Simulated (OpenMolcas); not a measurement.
# V²⁺ among point charges: CASSCF levels and susceptibility

Aim: the splitting of the states of V²⁺ in the field of 6 point charges, its lowest levels with spin-orbit coupling and its magnetic susceptibility.

Program: OpenMolcas 26.06. Level of theory: state-averaged CASSCF, spin-orbit coupling by RASSI with atomic mean-field integrals. These are calculated values, not measurements, unless marked.

1 further run of the same task is left out (it didn't finish).

### 1 Starting point

| Item | Value |
| --- | --- |
| Species | V²⁺ (vanadium, Z = 23, 21 electrons) |
| Basis | ANO-RCC-VDZP [5s4p2d1f], 34 functions |
| Scalar Hamiltonian | DKH2, point nucleus |
| Inactive shells | 1s 2s 2p 3s 3p |
| Active space | 3 electrons in 5 orbitals (3d) |
| Some configurations of this space | 3d3 |
| Orbitals | optimised for each spin and parity, averaged over all roots |

Outer shells as boxes (Hund's rule):

3d3
```
3d [↑ ][↑ ][↑ ][  ][  ]
```

The ion sits among 6 point charges of -2.2 e arranged as a trigonal antiprism (D3d), 1.9 Å from the ion, with a polar angle of 60.2° against the regular 54.74°. The active orbitals were held to one l.

The work runs as a chain of OpenMolcas steps in one folder; each step below is one input file. Labels, J, g values, rates, χT and fits are worked out afterwards by a script from the matrices that RASSI stores. The input lists half of the charges; inversion (Group=XYZ) makes the rest.

### 2 Basis and integrals

a.inp

```
&GATEWAY
Coord
1

V 0.0 0.0 0.0
Basis=ANO-RCC-VDZP
Group=XYZ
NoMove
AngMom=0.0 0.0 0.0
AMFI
XField
3 Angstrom 0
0.000000 1.648905 0.943987 -2.200000
1.427994 -0.824453 0.943987 -2.200000
1.427994 0.824453 -0.943987 -2.200000
&SEWARD
```

On the command line:

```sh
$ OMP_NUM_THREADS=1 MOLCAS_MEM=1689 MOLCAS_PROJECT=a pymolcas a.inp > a.log
```

Output:

```text
Basis set label: V.ANO-RCC...5S4P2D1F.

      Electronic valence basis set:
      ------------------
      Associated Effective Charge  23.000000 au
      Associated Actual Charge     23.000000 au
      Nuclear Model: Point charge

      Shell  nPrim  nBasis  Cartesian Spherical Contaminant
         s      21       5        X
         p      15       4        X
         d      10       2                 X
         f       6       1                 X
                  Relativistic Douglas-Kroll-Hess integrals:
                    - DKH order of Hamiltonian: 2
                    - DKH order of Properties : 0
                  Atomic mean-field integrals
```

### 3 Reference wave functions, quartets of even parity, 10 roots

a.inp

```
&RASSCF
FileOrb=start.orb
Symmetry=1
Spin=4
nActEl=3 0 0
Inactive=3 6
Ras2=5 0
CIRoot=10 10 1
SDav=10
CIMx=300
Iter=120 100
PrWF=0.3
OrbListing=Nothing
MaxOrb=0
SupSym
1
10 4 5 6 7 8 11 12 13 14 15
0
>>> COPY $Project.JobIph JOB001
```

start.orb holds the contracted functions of the basis, ordered by shell, or the orbitals of the step before.

Output:

```text
Wave function specifications:
      -----------------------------

      Number of closed shell electrons          18
      Number of electrons in active shells       3
      Max number of holes in RAS1 space          0
      Max nr of electrons in RAS3 space          0
      Number of inactive orbitals                9
      Number of active orbitals                  5
      Number of secondary orbitals              20
      Spin quantum number                      1.5
      State symmetry                             1
Orbital specifications:
      -----------------------

      Symmetry species                           1   2
                                                ag  au
      Frozen orbitals                            0   0
      Inactive orbitals                          3   6
      Active orbitals                            5   0
      RAS1 orbitals                              0   0
      RAS2 orbitals                              5   0
      RAS3 orbitals                              0   0
      Secondary orbitals                         7  13
      Deleted orbitals                           0   0
      Number of basis functions                 15  19
      Number of CSFs                            10
      Number of root(s) required                10
      Iter CI   SX   CI       RASSCF       Energy    max ROT     max BLB   max BLB  Level Ln srch  Step   QN
          iter iter root      energy       change     param      element    value   shift minimum  type update
 Nr of preliminary CI iterations:   1
        1   1    8    0  -954.74789538    0.00E+00  -1.12E-01*   5  11 2 -1.36E-01*  0.11   0.00    SX    NO
        2   1    7    0  -954.78169429   -3.38E-02* -9.60E-02    6  12 2  8.53E-02*  0.18   0.00    SX    NO
        3   1    7    0  -954.78700831   -5.31E-03* -3.97E-02    5  11 2 -5.43E-02*  0.09   0.00    SX    NO
        4   1    7    0  -954.78836693   -1.36E-03* -3.33E-02    6  12 2  3.49E-02*  0.13   0.00    SX    NO
        5   1    7    0  -954.78903596   -6.69E-04* -1.28E-02    5  11 2 -2.48E-02*  0.10   0.59    LS   YES
        6   1    6    0  -954.78962301   -5.87E-04*  5.85E-04    5  11 2 -1.97E-03*  0.11   1.05    QN   YES
        7   1    5    0  -954.78962581   -2.81E-06* -3.18E-04    5  11 2 -2.29E-04*  0.11   1.13    QN   YES
        8   1    4    0  -954.78962591   -9.91E-08*  6.55E-05    6  13 1 -2.04E-05   0.11   1.13    QN   YES
        9   1    3    0  -954.78962591   -2.48E-09   4.33E-06    5  11 2  2.61E-06   0.11   1.05    QN   YES
      Convergence after  9 iterations
       10   1    3    0  -954.78962591   -2.02E-11   4.33E-06    5  11 2  3.76E-07   0.11   1.05    QN   YES
      Natural orbitals and occupation numbers for root  1
      sym 1:   0.000847   0.000847   1.000000   0.999153   0.999153
      Natural orbitals and occupation numbers for root  2
      sym 1:   0.499998   0.500002   1.000000   0.500002   0.499998
      Natural orbitals and occupation numbers for root  3
      sym 1:   0.363212   1.000000   0.636788   0.636788   0.363212
::    RASSCF root number  1 Total energy:   -954.87627327
::    RASSCF root number  2 Total energy:   -954.83204292
::    RASSCF root number  3 Total energy:   -954.82072392
::    RASSCF root number  4 Total energy:   -954.82072390
::    RASSCF root number  5 Total energy:   -954.79180496
::    RASSCF root number  6 Total energy:   -954.79180492
::    RASSCF root number  7 Total energy:   -954.77675363
::    RASSCF root number  8 Total energy:   -954.76827878
::    RASSCF root number  9 Total energy:   -954.70892645
::    RASSCF root number 10 Total energy:   -954.70892639
```

### 4 CASSCF: doublets of even parity, 40 roots

a.inp

```
&RASSCF
FileOrb=start.orb
Symmetry=1
Spin=2
nActEl=3 0 0
Inactive=3 6
Ras2=5 0
CIRoot=40 40 1
SDav=40
CIMx=300
Iter=120 100
PrWF=0.3
OrbListing=Nothing
MaxOrb=0
SupSym
1
10 4 5 6 7 8 11 12 13 14 15
0
>>> COPY $Project.JobIph JOB002
```

Output:

```text
Wave function specifications:
      -----------------------------

      Number of closed shell electrons          18
      Number of electrons in active shells       3
      Max number of holes in RAS1 space          0
      Max nr of electrons in RAS3 space          0
      Number of inactive orbitals                9
      Number of active orbitals                  5
      Number of secondary orbitals              20
      Spin quantum number                      0.5
      State symmetry                             1
Orbital specifications:
      -----------------------

      Symmetry species                           1   2
                                                ag  au
      Frozen orbitals                            0   0
      Inactive orbitals                          3   6
      Active orbitals                            5   0
      RAS1 orbitals                              0   0
      RAS2 orbitals                              5   0
      RAS3 orbitals                              0   0
      Secondary orbitals                         7  13
      Deleted orbitals                           0   0
      Number of basis functions                 15  19
      Number of CSFs                            40
      Number of root(s) required                40
      Iter CI   SX   CI       RASSCF       Energy    max ROT     max BLB   max BLB  Level Ln srch  Step   QN
          iter iter root      energy       change     param      element    value   shift minimum  type update
 Nr of preliminary CI iterations:   1
        1   1    6    0  -954.69932181    0.00E+00   2.83E-02    7  14 1 -1.04E-02*  0.10   0.00    SX    NO
        2   1    7    0  -954.70017018   -8.48E-04* -1.43E-02    4  12 2 -2.27E-02*  0.08   0.00    SX    NO
        3   1    6    0  -954.70032265   -1.52E-04* -1.24E-02    4  12 2  1.31E-02*  0.10   0.00    SX    NO
        4   1    6    0  -954.70040644   -8.38E-05*  9.34E-03    4  12 2 -1.13E-02*  0.08   0.00    SX    NO
        5   1    6    0  -954.70045548   -4.90E-05* -4.04E-03    4  12 2  8.68E-03*  0.09   0.56    LS   YES
        6   1    4    0  -954.70053664   -8.12E-05* -1.28E-04    7  14 1 -6.72E-05   0.09   1.02    QN   YES
        7   1    4    0  -954.70053670   -5.08E-08* -1.46E-05    4  12 2 -2.89E-05   0.09   1.09    QN   YES
        8   1    3    0  -954.70053670   -1.09E-09   1.06E-06    4  12 2 -5.46E-06   0.09   1.12    QN   YES
      Convergence after  8 iterations
        9   1    3    0  -954.70053670   -2.14E-11   1.06E-06    4   9 2  2.02E-07   0.09   1.12    QN   YES
      Natural orbitals and occupation numbers for root  1
      sym 1:   0.022589   0.018184   1.655642   0.338909   0.964676
      Natural orbitals and occupation numbers for root  2
      sym 1:   0.332952   0.008193   0.971238   0.034735   1.652881
      Natural orbitals and occupation numbers for root  3
      sym 1:   0.996328   0.012003   0.983339   0.012003   0.996327
::    RASSCF root number  1 Total energy:   -954.81453942
::    RASSCF root number  2 Total energy:   -954.81453941
::    RASSCF root number  3 Total energy:   -954.81053605
::    RASSCF root number  4 Total energy:   -954.80205675
::    RASSCF root number  5 Total energy:   -954.80205675
::    RASSCF root number  6 Total energy:   -954.78190462
::    RASSCF root number  7 Total energy:   -954.78190460
::    RASSCF root number  8 Total energy:   -954.77168435
::    RASSCF root number  9 Total energy:   -954.77162617
::    RASSCF root number 10 Total energy:   -954.77162616
::    RASSCF root number 11 Total energy:   -954.76937637
::    RASSCF root number 12 Total energy:   -954.75586042
::    RASSCF root number 13 Total energy:   -954.74567732
::    RASSCF root number 14 Total energy:   -954.74567730
::    RASSCF root number 15 Total energy:   -954.74482722
::    RASSCF root number 16 Total energy:   -954.73733855
::    RASSCF root number 17 Total energy:   -954.73733855
::    RASSCF root number 18 Total energy:   -954.72313687
::    RASSCF root number 19 Total energy:   -954.72175576
::    RASSCF root number 20 Total energy:   -954.72175572
::    RASSCF root number 21 Total energy:   -954.71101345
::    RASSCF root number 22 Total energy:   -954.70697402
::    RASSCF root number 23 Total energy:   -954.70697398
::    RASSCF root number 24 Total energy:   -954.69436816
::    RASSCF root number 25 Total energy:   -954.68276159
::    RASSCF root number 26 Total energy:   -954.68276158
::    RASSCF root number 27 Total energy:   -954.67495724
::    RASSCF root number 28 Total energy:   -954.66186041
::    RASSCF root number 29 Total energy:   -954.66186041
::    RASSCF root number 30 Total energy:   -954.64516868
```

(Part 1 of 2 ends here.)

The OpenMolcas run behind this took 8.8 s of wall time on one thread (processor not recorded).
